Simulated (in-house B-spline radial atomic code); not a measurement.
**Sg⁹⁺: excited configurations**

How much energy does it take to promote electrons of Sg⁹⁺ to other shells? Each configuration is solved by itself and compared with the reference.

Program: in-house B-spline radial atomic code version 1. Level of theory: Dirac-Hartree-Fock, average of configuration, Fermi nucleus, basis-set limit. These are calculated values, not measurements, unless marked.

### Step 1. The atom as given

| Quantity | Value |
| --- | --- |
| element | seaborgium (Z = 106) |
| charge | +9 |
| electrons | 97 |
| configuration | [Rn] 5f11 |
| Hamiltonian | Dirac-Coulomb |
| nucleus | Fermi, rms radius 5.967 fm |

The outer shells:

[Rn] 5f11
```
[Rn] core
5f [↑↓][↑↓][↑↓][↑↓][↑ ][↑ ][↑ ]
```

The boxes draw the filling by Hund's rule, which heavy ions in jj coupling don't follow; these runs average over all states of the configuration.

The run's settings:

```ini
Z = 106
electrons = 97.0
configuration = [Rn] 5f11
hamiltonian = dirac
method = hf
spin_polarised = False
nucleus = fermi
rms_radius = 5.966643181944908
mass_number = 269
atomic_mass = 269.128495
speed_of_light = 137.035999084
```

The reference is known from an earlier run: -40702.776411 hartree in all. Up to eight levels, counted from the top:

```
orbital  occupation  energy (eV)  <r> (bohr)
  5p3/2           4      -521.70      0.5989
  5d3/2           4      -374.32      0.6423
  5d5/2           6      -352.12      0.6673
  6s1/2           2      -236.87       1.042
  6p1/2           2      -198.96       1.104
  5f5/2     4.71429      -181.76      0.7911
  5f7/2     6.28571      -177.54      0.8072
  6p3/2           4      -164.90       1.278
```

### Step 2. Configuration [Xe] 4f14 5d9 5f11 6s2 6p6 10s1

Changes to the settings of step 1:

```diff
@@ -2,3 +2,3 @@
 electrons = 97.0
-configuration = [Rn] 5f11
+configuration = [Xe] 4f14 5d9 5f11 6s2 6p6 10s1
 hamiltonian = dirac
```

From the run's result record (rounded, not every field):

```text
{
  "status": "converged",
  "scf [iteration, energy, orbital gradient]": [
    [1, -40637.6288082, 3.22],
    [2, -40678.706577, 0.903],
    [3, -40689.8554367, 0.277],
    [4, -40690.7011597, 0.0953],
    [5, -40690.7843587, 0.0256],
    [6, -40690.7945787, 0.00936],
    [7, -40690.7960336, 0.000453],
    [8, -40690.7960364, 0.000119],
    [9, -40690.7960365, 2.7e-06],
    [10, -40690.7960365, 2.78e-07]
  ],
  "energy [hartree]": {"total": -40690.7960366, "kinetic": 54847.7145011, "nuclear": -109125.186973, "coulomb": 14184.2813675, "exact_exchange": -597.604931972},
  "breit [hartree]": {"gaunt": 71.43717, "retardation": -7.351958, "frequency_dependence": -1.987327},
  "qed [hartree]": {"self_energy": 65.10119, "uehling": -20.79499, "wichmann_kroll": 1.268129},
  "recoil [hartree]": 0.04284874,
  "total_with_corrections [hartree]": -40583.080976,
  "orbitals [hartree, bohr; first row names the columns]": [
    ["name", "occ", "eps", "<r>"],
    ["1s1/2", 2.0, -6110.2867, 0.010877],
    ["2s1/2", 2.0, -1222.3643, 0.04469],
    ["2p1/2", 2.0, -1184.9016, 0.035289],
    ["2p3/2", 4.0, -891.76386, 0.047592],
    ["3s1/2", 2.0, -330.59881, 0.1175],
    ["3p1/2", 2.0, -313.19006, 0.10935],
    ["3p3/2", 4.0, -242.65384, 0.13121],
    ["3d3/2", 4.0, -216.01467, 0.11235],
    ["3d5/2", 6.0, -203.2363, 0.11848],
    ["4s1/2", 2.0, -97.758026, 0.25264],
    ["4p1/2", 2.0, -89.468294, 0.24895],
    ["4p3/2", 4.0, -69.612808, 0.28863],
    ["4d3/2", 4.0, -56.717799, 0.28143],
    ["4d5/2", 6.0, -53.31495, 0.29257],
    ["5s1/2", 2.0, -29.097397, 0.50738],
    ["5p1/2", 2.0, -25.433487, 0.51904],
    ["5p3/2", 4.0, -19.990106, 0.59664],
    ["4f5/2", 6.0, -36.38355, 0.27299],
    ["4f7/2", 8.0, -35.419204, 0.27822],
    ["5d3/2", 3.6, -14.599941, 0.63816],
    ["5d5/2", 5.4, -13.775525, 0.66234],
    ["5f5/2", 4.7143, -7.4364959, 0.77643],
    ["5f7/2", 6.2857, -7.2750115, 0.79136],
    ["6s1/2", 2.0, -9.3630651, 1.0269],
    ["6p1/2", 2.0, -7.9373881, 1.0849],
    ["6p3/2", 4.0, -6.6201886, 1.249],
    ["10s1/2", 1.0, -1.1315873, 6.6715]
  ],
  "sum_r [bohr^k]": {"-1": 1029.991, "1": 46.25258, "2": 79.37558},
  "energy_minus_base [hartree]": 11.9803748,
  "energy_minus_base_with_corrections [hartree]": 11.9732051
}
```

Wall time 1.9 s (1 thread, shared host).

energy_minus_base is the energy less that of the reference run.

### Step 3. [Rn] 5f10 9d1

Changes to the settings of step 2:

```diff
@@ -2,3 +2,3 @@
 electrons = 97.0
-configuration = [Xe] 4f14 5d9 5f11 6s2 6p6 10s1
+configuration = [Rn] 5f10 9d1
 hamiltonian = dirac
```

Main fields:

```text
{
  "status": "converged",
  "scf [iteration, energy, orbital gradient]": [
    [1, -40649.1591449, 3.22],
    [2, -40687.083989, 0.836],
    [3, -40696.6477176, 0.252],
    [4, -40697.3763181, 0.0881],
    [5, -40697.4494922, 0.0262],
    [6, -40697.4582699, 0.0077],
    [7, -40697.4594506, 0.000412],
    [8, -40697.459453, 0.00011],
    [9, -40697.4594532, 2.52e-06],
    [10, -40697.4594532, 2.69e-07]
  ],
  "energy [hartree]": {"total": -40697.4594532, "kinetic": 54854.6119164, "nuclear": -109151.116614, "coulomb": 14197.7537853, "exact_exchange": -598.708541158},
  "breit [hartree]": {"gaunt": 71.45719, "retardation": -7.35519, "frequency_dependence": -1.987421},
  "qed [hartree]": {"self_energy": 65.09968, "uehling": -20.79416, "wichmann_kroll": 1.26808},
  "recoil [hartree]": 0.04283833,
  "total_with_corrections [hartree]": -40589.7284384,
  "orbitals [hartree, bohr; first row names the columns]": [
    ["name", "occ", "eps", "<r>"],
    ["1s1/2", 2.0, -6110.0334, 0.010877],
    ["2s1/2", 2.0, -1222.1302, 0.044691],
    ["2p1/2", 2.0, -1184.6608, 0.03529],
    ["2p3/2", 4.0, -891.53456, 0.047593],
    ["3s1/2", 2.0, -330.42795, 0.11751],
    ["3p1/2", 2.0, -313.01413, 0.10935],
    ["3p3/2", 4.0, -242.4869, 0.13121],
    ["3d3/2", 4.0, -215.83958, 0.11235],
    ["3d5/2", 6.0, -203.06461, 0.11849],
    ["4s1/2", 2.0, -97.610605, 0.25265],
    ["4p1/2", 2.0, -89.322374, 0.24895],
    ["4p3/2", 4.0, -69.46716, 0.28866],
    ["4d3/2", 4.0, -56.577587, 0.28118],
    ["4d5/2", 6.0, -53.175377, 0.29229],
    ["5s1/2", 2.0, -29.008609, 0.50791],
    ["5p1/2", 2.0, -25.360796, 0.51966],
    ["5p3/2", 4.0, -19.934346, 0.59734],
    ["4f5/2", 6.0, -36.233751, 0.27309],
    ["4f7/2", 8.0, -35.269705, 0.27832],
    ["5d3/2", 4.0, -14.490499, 0.63947],
    ["5d5/2", 6.0, -13.667575, 0.66388],
    ["6s1/2", 2.0, -9.320992, 1.0289],
    ["6p1/2", 2.0, -7.899198, 1.0871],
    ["6p3/2", 4.0, -6.589135, 1.2516],
    ["5f5/2", 4.2857, -7.389022, 0.77877],
    ["5f7/2", 5.7143, -7.2299205, 0.79381],
    ["9d3/2", 0.4, -1.1804164, 6.1259],
    ["9d5/2", 0.6, -1.1639288, 6.2161]
  ],
  "sum_r [bohr^k]": {"-1": 1030.236, "1": 45.68981, "2": 72.42298},
  "energy_minus_base [hartree]": 5.31695817,
  "energy_minus_base_with_corrections [hartree]": 5.32574277
}
```

It took 1.9 s on 1 thread, shared host.

### Step 4. [Xe] 4f14 5d10 5f11 6s2 6p5 8g1

Changes to the settings of step 3:

```diff
@@ -2,3 +2,3 @@
 electrons = 97.0
-configuration = [Rn] 5f10 9d1
+configuration = [Xe] 4f14 5d10 5f11 6s2 6p5 8g1
 hamiltonian = dirac
```

Main fields:

```text
{
  "status": "converged",
  "scf [iteration, energy, orbital gradient]": [
    [1, -40647.747682, 3.22],
    [2, -40685.8228214, 0.958],
    [3, -40696.3399121, 0.258],
    [4, -40697.103393, 0.0831],
    [5, -40697.1775534, 0.0306],
    [6, -40697.1872036, 0.00984],
    [7, -40697.1885741, 0.000389],
    [8, -40697.1885765, 0.000109],
    [9, -40697.1885766, 2.98e-06],
    [10, -40697.1885766, 3.58e-07]
  ],
  "energy [hartree]": {"total": -40697.1885766, "kinetic": 54851.404986, "nuclear": -109167.605786, "coulomb": 14218.0670912, "exact_exchange": -599.054867742},
  "breit [hartree]": {"gaunt": 71.43673, "retardation": -7.352284, "frequency_dependence": -1.98631},
  "qed [hartree]": {"self_energy": 65.09467, "uehling": -20.79323, "wichmann_kroll": 1.268014},
  "recoil [hartree]": 0.04283443,
  "total_with_corrections [hartree]": -40589.478157,
  "orbitals [hartree, bohr; first row names the columns]": [
    ["name", "occ", "eps", "<r>"],
    ["1s1/2", 2.0, -6109.8611, 0.010877],
    ["2s1/2", 2.0, -1221.915, 0.04469],
    ["2p1/2", 2.0, -1184.4536, 0.035289],
    ["2p3/2", 4.0, -891.31526, 0.047592],
    ["3s1/2", 2.0, -330.17555, 0.11751],
    ["3p1/2", 2.0, -312.76346, 0.10935],
    ["3p3/2", 4.0, -242.23384, 0.13121],
    ["3d3/2", 4.0, -215.5921, 0.11235],
    ["3d5/2", 6.0, -202.81542, 0.11848],
    ["4s1/2", 2.0, -97.360891, 0.25267],
    ["4p1/2", 2.0, -89.072082, 0.24898],
    ["4p3/2", 4.0, -69.220464, 0.2887],
    ["4d3/2", 4.0, -56.333727, 0.28121],
    ["4d5/2", 6.0, -52.932196, 0.29233],
    ["5s1/2", 2.0, -28.780933, 0.50853],
    ["5p1/2", 2.0, -25.139011, 0.52088],
    ["5p3/2", 4.0, -19.733458, 0.59949],
    ["4f5/2", 6.0, -35.992317, 0.27313],
    ["4f7/2", 8.0, -35.028507, 0.27836],
    ["5d3/2", 4.0, -14.317415, 0.64127],
    ["5d5/2", 6.0, -13.501811, 0.66613],
    ["5f5/2", 4.7143, -7.2278455, 0.78586],
    ["5f7/2", 6.2857, -7.0731618, 0.80147],
    ["6s1/2", 2.0, -9.1628479, 1.0339],
    ["6p1/2", 1.6667, -7.7992459, 1.0942],
    ["6p3/2", 3.3333, -6.5243425, 1.2607],
    ["8g7/2", 0.44444, -0.86338999, 7.4921],
    ["8g9/2", 0.55556, -0.86324938, 7.4985]
  ],
  "sum_r [bohr^k]": {"-1": 1030.392, "1": 46.76414, "2": 94.34911},
  "energy_minus_base [hartree]": 5.58783471,
  "energy_minus_base_with_corrections [hartree]": 5.57602417
}
```

Run time: 2.2 s. Hardware: 1 thread, shared host.

### Step 5. Run with [Xe] 4f14 5d10 5f11 6s2 6p5 7s1

Changes to the settings of step 4:

```diff
@@ -2,3 +2,3 @@
 electrons = 97.0
-configuration = [Xe] 4f14 5d10 5f11 6s2 6p5 8g1
+configuration = [Xe] 4f14 5d10 5f11 6s2 6p5 7s1
 hamiltonian = dirac
```

Main fields:

```text
{
  "status": "converged",
  "scf [iteration, energy, orbital gradient]": [
    [1, -40651.5134995, 3.22],
    [2, -40688.1606609, 0.972],
    [3, -40699.3488869, 0.278],
    [4, -40700.1295655, 0.0812],
    [5, -40700.2013046, 0.0282],
    [6, -40700.210382, 0.00934],
    [7, -40700.211616, 0.000236],
    [8, -40700.2116176, 8.99e-05],
    [9, -40700.2116176, 2.34e-06],
    [10, -40700.2116176, 2.34e-07]
  ],
  "energy [hartree]": {"total": -40700.2116176, "kinetic": 54855.9353221, "nuclear": -109207.794751, "coulomb": 14250.8073126, "exact_exchange": -599.159501612},
  "breit [hartree]": {"gaunt": 71.44105, "retardation": -7.35279, "frequency_dependence": -1.986103},
  "qed [hartree]": {"self_energy": 65.10019, "uehling": -20.79517, "wichmann_kroll": 1.268121},
  "recoil [hartree]": 0.04283565,
  "total_with_corrections [hartree]": -40592.4934812,
  "orbitals [hartree, bohr; first row names the columns]": [
    ["name", "occ", "eps", "<r>"],
    ["1s1/2", 2.0, -6109.4993, 0.010877],
    ["2s1/2", 2.0, -1221.562, 0.04469],
    ["2p1/2", 2.0, -1184.0977, 0.035289],
    ["2p3/2", 4.0, -890.96124, 0.047593],
    ["3s1/2", 2.0, -329.82857, 0.11751],
    ["3p1/2", 2.0, -312.41438, 0.10935],
    ["3p3/2", 4.0, -241.88575, 0.13121],
    ["3d3/2", 4.0, -215.24298, 0.11235],
    ["3d5/2", 6.0, -202.46659, 0.11849],
    ["4s1/2", 2.0, -97.019504, 0.25267],
    ["4p1/2", 2.0, -88.728456, 0.24899],
    ["4p3/2", 4.0, -68.878061, 0.28872],
    ["4d3/2", 4.0, -55.990662, 0.28122],
    ["4d5/2", 6.0, -52.589449, 0.29235],
    ["5s1/2", 2.0, -28.448409, 0.5085],
    ["5p1/2", 2.0, -24.803125, 0.52094],
    ["5p3/2", 4.0, -19.399569, 0.59965],
    ["4f5/2", 6.0, -35.648723, 0.27315],
    ["4f7/2", 8.0, -34.685032, 0.27838],
    ["5d3/2", 4.0, -13.983552, 0.64148],
    ["5d5/2", 6.0, -13.168554, 0.66636],
    ["5f5/2", 4.7143, -6.8963816, 0.78689],
    ["5f7/2", 6.2857, -6.7420351, 0.80262],
    ["6s1/2", 2.0, -8.8507856, 1.0343],
    ["6p1/2", 1.6667, -7.4813151, 1.097],
    ["6p3/2", 3.3333, -6.2169018, 1.2686],
    ["7s1/2", 1.0, -3.8899925, 2.0007]
  ],
  "sum_r [bohr^k]": {"-1": 1030.771, "1": 41.31676, "2": 33.88115},
  "energy_minus_base [hartree]": 2.5647937,
  "energy_minus_base_with_corrections [hartree]": 2.56069995
}
```

It took 1.8 s on 1 thread, shared host.

### Step 6. Run with [Xe] 4f13 5d10 5f11 6s2 6p6 9d1

Changes to the settings of step 5:

```diff
@@ -2,3 +2,3 @@
 electrons = 97.0
-configuration = [Xe] 4f14 5d10 5f11 6s2 6p5 7s1
+configuration = [Xe] 4f13 5d10 5f11 6s2 6p6 9d1
 hamiltonian = dirac
```

Main fields:

```text
{
  "status": "converged",
  "scf [iteration, energy, orbital gradient]": [
    [1, -40612.6790915, 3.22],
    [2, -40655.4641384, 0.974],
    [3, -40668.6645156, 0.288],
    [4, -40669.6110287, 0.0983],
    [5, -40669.694908, 0.0297],
    [6, -40669.7064918, 0.00943],
    [7, -40669.7082467, 0.000481],
    [8, -40669.7082499, 0.000126],
    [9, -40669.7082501, 2.96e-06],
    [10, -40669.7082501, 3.11e-07]
  ],
  "energy [hartree]": {"total": -40669.7082501, "kinetic": 54831.5903284, "nuclear": -109029.697335, "coulomb": 14123.7448791, "exact_exchange": -595.346122318},
  "breit [hartree]": {"gaunt": 71.44977, "retardation": -7.356382, "frequency_dependence": -1.988765},
  "qed [hartree]": {"self_energy": 65.11089, "uehling": -20.79678, "wichmann_kroll": 1.26824},
  "recoil [hartree]": 0.04284925,
  "total_with_corrections [hartree]": -40561.9784297,
  "orbitals [hartree, bohr; first row names the columns]": [
    ["name", "occ", "eps", "<r>"],
    ["1s1/2", 2.0, -6111.2115, 0.010878],
    ["2s1/2", 2.0, -1223.3807, 0.044692],
    ["2p1/2", 2.0, -1185.8932, 0.035291],
    ["2p3/2", 4.0, -892.79184, 0.047595],
    ["3s1/2", 2.0, -331.73905, 0.1175],
    ["3p1/2", 2.0, -314.32078, 0.10934],
    ["3p3/2", 4.0, -243.77792, 0.13118],
    ["3d3/2", 4.0, -217.13154, 0.11232],
    ["3d5/2", 6.0, -204.35583, 0.11844],
    ["4s1/2", 2.0, -98.607669, 0.25212],
    ["4p1/2", 2.0, -90.318079, 0.24837],
    ["4p3/2", 4.0, -70.336215, 0.28775],
    ["4d3/2", 4.0, -57.444486, 0.28004],
    ["4d5/2", 6.0, -54.010841, 0.29103],
    ["5s1/2", 2.0, -29.392549, 0.50491],
    ["5p1/2", 2.0, -25.732856, 0.5162],
    ["5p3/2", 4.0, -20.208591, 0.59305],
    ["4f5/2", 5.5714, -37.21687, 0.27053],
    ["4f7/2", 7.4286, -36.240099, 0.27563],
    ["5d3/2", 4.0, -14.744524, 0.63338],
    ["5d5/2", 6.0, -13.901036, 0.6575],
    ["5f5/2", 4.7143, -7.5354786, 0.76676],
    ["5f7/2", 6.2857, -7.3685712, 0.78168],
    ["6s1/2", 2.0, -9.3848854, 1.0229],
    ["6p1/2", 2.0, -7.9545934, 1.0802],
    ["6p3/2", 4.0, -6.6282304, 1.2445],
    ["9d3/2", 0.4, -1.1836619, 6.1084],
    ["9d5/2", 0.6, -1.1671089, 6.1985]
  ],
  "sum_r [bohr^k]": {"-1": 1029.091, "1": 45.85143, "2": 72.26042},
  "energy_minus_base [hartree]": 33.0681613,
  "energy_minus_base_with_corrections [hartree]": 33.0757515
}
```

Wall time 2 s (1 thread, shared host).

### Step 7. Run with [Xe] 4f13 5d10 5f11 5g1 6s2 6p6

Changes to the settings of step 6:

```diff
@@ -2,3 +2,3 @@
 electrons = 97.0
-configuration = [Xe] 4f13 5d10 5f11 6s2 6p6 9d1
+configuration = [Xe] 4f13 5d10 5f11 5g1 6s2 6p6
 hamiltonian = dirac
```

Main fields:

```text
{
  "status": "converged",
  "scf [iteration, energy, orbital gradient]": [
    [1, -40613.6861774, 3.22],
    [2, -40652.4212414, 1.04],
    [3, -40669.4523206, 0.268],
    [4, -40670.6081812, 0.0764],
    [5, -40670.6968097, 0.022],
    [6, -40670.7062165, 0.00748],
    [7, -40670.7072699, 0.000389],
    [8, -40670.7072739, 0.000139],
    [9, -40670.7072742, 3.57e-06],
    [10, -40670.7072742, 3.69e-07]
  ],
  "energy [hartree]": {"total": -40670.7072742, "kinetic": 54832.4566397, "nuclear": -109060.642362, "coulomb": 14152.878806, "exact_exchange": -595.400358209},
  "breit [hartree]": {"gaunt": 71.44792, "retardation": -7.356098, "frequency_dependence": -1.988709},
  "qed [hartree]": {"self_energy": 65.11064, "uehling": -20.79674, "wichmann_kroll": 1.268238},
  "recoil [hartree]": 0.04284962,
  "total_with_corrections [hartree]": -40562.9791757,
  "orbitals [hartree, bohr; first row names the columns]": [
    ["name", "occ", "eps", "<r>"],
    ["1s1/2", 2.0, -6110.9189, 0.010878],
    ["2s1/2", 2.0, -1223.0862, 0.044692],
    ["2p1/2", 2.0, -1185.5992, 0.035291],
    ["2p3/2", 4.0, -892.4971, 0.047595],
    ["3s1/2", 2.0, -331.44071, 0.1175],
    ["3p1/2", 2.0, -314.02286, 0.10934],
    ["3p3/2", 4.0, -243.47885, 0.13118],
    ["3d3/2", 4.0, -216.83347, 0.11232],
    ["3d5/2", 6.0, -204.05742, 0.11844],
    ["4s1/2", 2.0, -98.303211, 0.25212],
    ["4p1/2", 2.0, -90.013852, 0.24836],
    ["4p3/2", 4.0, -70.030595, 0.28774],
    ["4d3/2", 4.0, -57.139342, 0.28003],
    ["4d5/2", 6.0, -53.705306, 0.29102],
    ["5s1/2", 2.0, -29.08131, 0.50491],
    ["5p1/2", 2.0, -25.421799, 0.5162],
    ["5p3/2", 4.0, -19.89717, 0.59309],
    ["4f5/2", 5.5714, -36.912363, 0.27051],
    ["4f7/2", 7.4286, -35.935389, 0.27561],
    ["5d3/2", 4.0, -14.434088, 0.63349],
    ["5d5/2", 6.0, -13.590712, 0.65766],
    ["5f5/2", 4.7143, -7.2296357, 0.76793],
    ["5f7/2", 6.2857, -7.0630694, 0.783],
    ["5g7/2", 0.44444, -2.1732297, 2.1621],
    ["5g9/2", 0.55556, -2.1769149, 2.1575],
    ["6s1/2", 2.0, -9.0818014, 1.0246],
    ["6p1/2", 2.0, -7.6557698, 1.0829],
    ["6p3/2", 4.0, -6.3392848, 1.2499]
  ],
  "sum_r [bohr^k]": {"-1": 1029.383, "1": 41.89393, "2": 35.46121},
  "energy_minus_base [hartree]": 32.0691372,
  "energy_minus_base_with_corrections [hartree]": 32.0750054
}
```

Wall time 2.1 s (1 thread, shared host).

### Step 8. All configurations in order

| net move | configuration | energy above the reference (eV) | with Breit, QED, recoil (eV) | largest <r> (bohr) |
| --- | --- | --- | --- | --- |
| 6p → 7s | [Xe] 4f14 5d10 5f11 6s2 6p5 7s1 | 69.792 | 69.680 | 2.00 |
| 5f → 9d | [Rn] 5f10 9d1 | 144.68 | 144.92 | 6.22 |
| 6p → 8g | [Xe] 4f14 5d10 5f11 6s2 6p5 8g1 | 152.05 | 151.73 | 7.50 |
| 5d → 10s | [Xe] 4f14 5d9 5f11 6s2 6p6 10s1 | 326.00 | 325.81 | 6.67 |
| 4f → 5g | [Xe] 4f13 5d10 5f11 5g1 6s2 6p6 | 872.65 | 872.81 | 2.16 |
| 4f → 9d | [Xe] 4f13 5d10 5f11 6s2 6p6 9d1 | 899.83 | 900.04 | 6.20 |

Quantum defects of the promoted electron, δ = n − ζ/√(−2ε) with ζ = 10 and ε its orbital energy in hartree:

| promotion | δ |
| --- | --- |
| 6p → 7s | 3.415 |
| 5f → 9d | 2.464 |
| 6p → 8g | 0.390 |
| 5d → 10s | 3.353 |
| 4f → 9d | 2.473 |

**Reading.** The energies run from 69.792 eV (6p → 7s) to 899.83 eV (4f → 9d). Koopmans' estimate of the ionisation threshold is 164.90 eV; 3 configurations exceed it by over 2 % and could autoionise. Of those tabulated, the defect is largest for 7s (3.41) and least for 8g (0.39): low angular momentum penetrates the core, high angular momentum stays outside it. Two partly filled shells share a symmetry and can mix in the average, which may lower the energy, for: 4f → 5g; 4f → 9d. These are averages over configurations, without correlation, not spectroscopic levels.
